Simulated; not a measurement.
**CO2 (Cmce): cell relaxations under several functionals, by script**

Wanted for CO2 (Cmce): cell relaxations under several functionals.

Computed with an electronic-structure code, driven from Python. The levels of theory stand in the script.

## Step 1: The structure

The structure is orthorhombic, space group Cmce (No. 64). The conventional cell has a = 5.272 Å, b = 4.775 Å, c = 6.587 Å, α = 90.00°, β = 90.00°, γ = 90.00°. C (site symmetry 2/m) is surrounded by 2 O at 1.17 Å. O (site symmetry m) has 1 C at 1.17 Å in its first shell of neighbours.

No structure file is read: the coordinates are typed or built in the script.

## Step 2: The script

File co2.py:

```python
'''How the lattice of CO2 depends on the functional.'''

import argparse
import warnings

import dft as az
import numpy as np

parser = argparse.ArgumentParser(description='How the lattice of CO2 depends on the functional.')
parser.add_argument('--kgrid', type=int, nargs=3, required=True, help='k-point sampling')
args = parser.parse_args()

def edges_and_angles(cell):
    cell = np.asarray(cell)
    a, b, c = np.linalg.norm(cell, axis=1)
    cosines = cell[1] @ cell[2] / (b * c), cell[0] @ cell[2] / (a * c), cell[0] @ cell[1] / (a * b)
    return (a, b, c, *np.degrees(np.arccos(cosines)))

warnings.simplefilter('ignore', az.DeckWarning)

structure = (
    az.Lattice.from_parameters(5.271822, 4.774756, 6.587175, alpha=90, beta=90, gamma=90)
    .space_group(64, hermann_mauguin='Cmce')
    .atom('C', (0.0, 0.0, 0.0))
    .atom('O', (0.5, 0.693491, 0.891843))
    .primitive()
)

calc = structure.calculation()
calc = calc.kpoints(*args.kgrid)
calc = calc.occupations(az.OccupationsMethod.FIXED)
calc = calc.relax(cell=True)

levels = [('pbesol', 'none'), ('lda', 'none'), ('r2scan', 'd4')]
print('level            a       b       c    alpha   beta  gamma  V/atom  steps')
for name, dispersion in levels:
    seen = []
    run = calc.functional(name, dispersion=dispersion).session().plan()
    done = run.execute(on_event=lambda e: seen.append(e) if e['event'] == 'relax_step' else None)
    cell = done.lattice.cell_ang
    label = name if dispersion == 'none' else f'{name}+{dispersion}'
    print('{:13s} {:7.4f} {:7.4f} {:7.4f} {:6.2f} {:6.2f} {:6.2f}'.format(label, *edges_and_angles(cell)), f'{abs(np.linalg.det(cell)) / len(done.lattice.sites):7.3f} {len(seen):5d}')
```

## Step 3: What the engine is handed

The package turns the script's settings into the engine's input (first run):

```yaml
crystal:
  lattice:
    a: 5.271822
    b: 4.774756
    c: 6.587175
    alpha: 90.0
    beta: 90.0
    gamma: 90.0
  space_group: 64
  setting:
    hermann_mauguin: Cmce
  atoms:
    - { symbol: C, position: [0.0, 0.0, 0.0] }
    - { symbol: O, position: [0.5, 0.693491, 0.891843] }
  reduce_to_primitive: true
kpoints:
  mp_grid:
    grid: [6, 6, 4]
hamiltonian:
  xc: pbesol
  dispersion: none
scf:
  occupations:
    method: fixed
relax:
  cell: {}
```

## Step 4: Running it

Run with:

```
$ python co2.py --kgrid 6 6 4
```

Output:

```text
level            a       b       c    alpha   beta  gamma  V/atom  steps
pbesol         3.8721  3.8721  6.8194  90.00  90.00  83.96  16.946    24
lda            3.4638  3.4638  6.2068  90.00  90.00  84.25  12.349    14
r2scan+d4      3.6086  3.6086  6.4830  90.00  90.00  83.74  13.987     6
```

Run time: 3 min. Hardware: 1 thread of Arm Neoverse V1, shared host; peak memory 0.63 GiB.

## Step 5: What changed from run to run

The engine's inputs for the other runs:

Run 2, against run 1:

```diff
@@ -20 +20 @@
-  xc: pbesol
+  xc: lda
```

Run 3, against run 1:

```diff
@@ -20,2 +20,2 @@
-  xc: pbesol
-  dispersion: none
+  xc: r2scan
+  dispersion: d4
```

## Step 6: What each run gave

From the records of these 3 runs:

```
run  functional  dispersion  energy (eV/atom)  final volume (Å³/atom)  gap on the mesh (eV)  SCF cycles in all  CPU time (s)
  1      pbesol        none         -455.7477                   16.95                  6.52                133            85
  2         lda        none         -450.6694                   12.35                  6.48                 79            38
  3      r2scan          d4         -462.6035                   13.99                  7.29                 34            54
```

Totals hang on method, basis and potentials, so only like runs compare.

## Step 7: How the relaxation of run 1 went

Relaxation path:

```csv
step,energy from step 1 (eV/cell),largest force component (eV/Å),pressure (GPa),volume (Å³)
1,0.0000,0.0316,0.98,82.91
2,0.0152,0.0843,-0.01,89.44
3,0.0066,0.0007,0.02,87.95
4,0.0069,0.0009,0.00,88.02
5,0.0070,0.0005,0.00,88.04
6,-0.0277,0.0028,0.60,88.04
7,-0.0218,0.0302,0.42,90.70
8,-0.0119,0.2592,-0.73,92.46
9,-0.0062,0.0201,0.05,93.77
10,-0.0063,0.0026,0.00,93.78
11,-0.0433,0.0012,0.26,93.78
12,-0.0340,0.0070,0.15,96.28
13,-0.0232,0.1058,-0.32,98.10
14,-0.0203,0.0159,0.05,98.71
15,-0.0200,0.0004,0.00,98.77
16,-0.0488,0.0016,0.07,98.77
17,-0.0451,0.0019,0.03,99.71
18,-0.0414,0.0001,0.01,100.52
19,-0.0497,0.0005,0.03,100.52
20,-0.0477,0.0003,0.01,101.02
21,-0.0465,0.0002,0.00,101.30
22,-0.0501,0.0005,0.01,101.30
23,-0.0485,0.0001,0.00,101.68
24,-0.0503,0.0001,0.00,101.68
```

Step 1 is the start. Steps 6, 11, 16, 19, 22, 24 each repeat the geometry before them on a plane-wave basis chosen anew, so the energy can jump there without any move. The walk judges its steps with a correction for the finite basis (Pulay term) that this column leaves out, so accepted steps can climb here and lower ones be refused.

Lengths and angles in the start's conventional setting:

|  | before | after | change |
| --- | --- | --- | --- |
| a (Å) | 5.272 | 5.757 | +9.2 % |
| b (Å) | 4.775 | 5.180 | +8.5 % |
| c (Å) | 6.587 | 6.819 | +3.5 % |
| volume (Å³/atom) | 13.82 | 16.95 | +22.6 % |
| shortest distance (Å) | 1.167 | 1.167 | 0.0 % |
| space group (0.01 Å) | Cmce | Cmce | same |

The run keeps the 8 symmetry operations of the start, so it could not have lowered the symmetry.

## Step 8: How the relaxation of run 3 went

The steps of the relaxation:

```
step  energy from step 1 (eV/cell)  largest force component (eV/Å)  pressure (GPa)  volume (Å³)
   1                        0.0000                          0.5532           -1.97        82.91
   2                       -0.0096                          0.0491           -0.17        83.73
   3                       -0.0100                          0.0169            0.05        83.85
   4                       -0.0103                          0.0304            0.10        83.89
   5                       -0.0106                          0.0018            0.01        83.92
   6                       -0.0111                          0.0012            0.01        83.92
```

Step 1 is the start. Step 6 repeats the geometry before it on a plane-wave basis chosen anew for that cell, so its energy need not be comparable with the rows above.

Lengths and angles in the start's conventional setting:

|  | before | after | change |
| --- | --- | --- | --- |
| a (Å) | 5.272 | 5.374 | +1.9 % |
| b (Å) | 4.775 | 4.817 | +0.9 % |
| c (Å) | 6.587 | 6.483 | -1.6 % |
| volume (Å³/atom) | 13.82 | 13.99 | +1.2 % |
| shortest distance (Å) | 1.167 | 1.160 | -0.6 % |
| space group (0.01 Å) | Cmce | Cmce | same |

The run keeps the 8 symmetry operations of the start, so it could not have lowered the symmetry.

## Step 9: Results

| quantity | value |
| --- | --- |
| runs compared | 3 |
| relaxed volume | 12.35 (lda) to 16.95 Å³/atom (pbesol) |
| gap on the mesh | 6.48 (lda) to 7.29 eV (r2scan) |

**Reading.** From smallest to largest: LDA (12.35 Å³ an atom, -10.6 % against the start), r2SCAN+D4 (13.99 Å³ an atom, +1.2 % against the start) and PBEsol (16.95 Å³ an atom, +22.6 % against the start). The spread is 37.2 % in volume. In run 1, over 17 moves the cell grew by 22.6 % in volume, and the space group stayed Cmce. In run 3, the volume grew by 1.2 % over 4 moves, and the space group stayed Cmce. This cell is a computed structure, which may not be the phase found in nature.
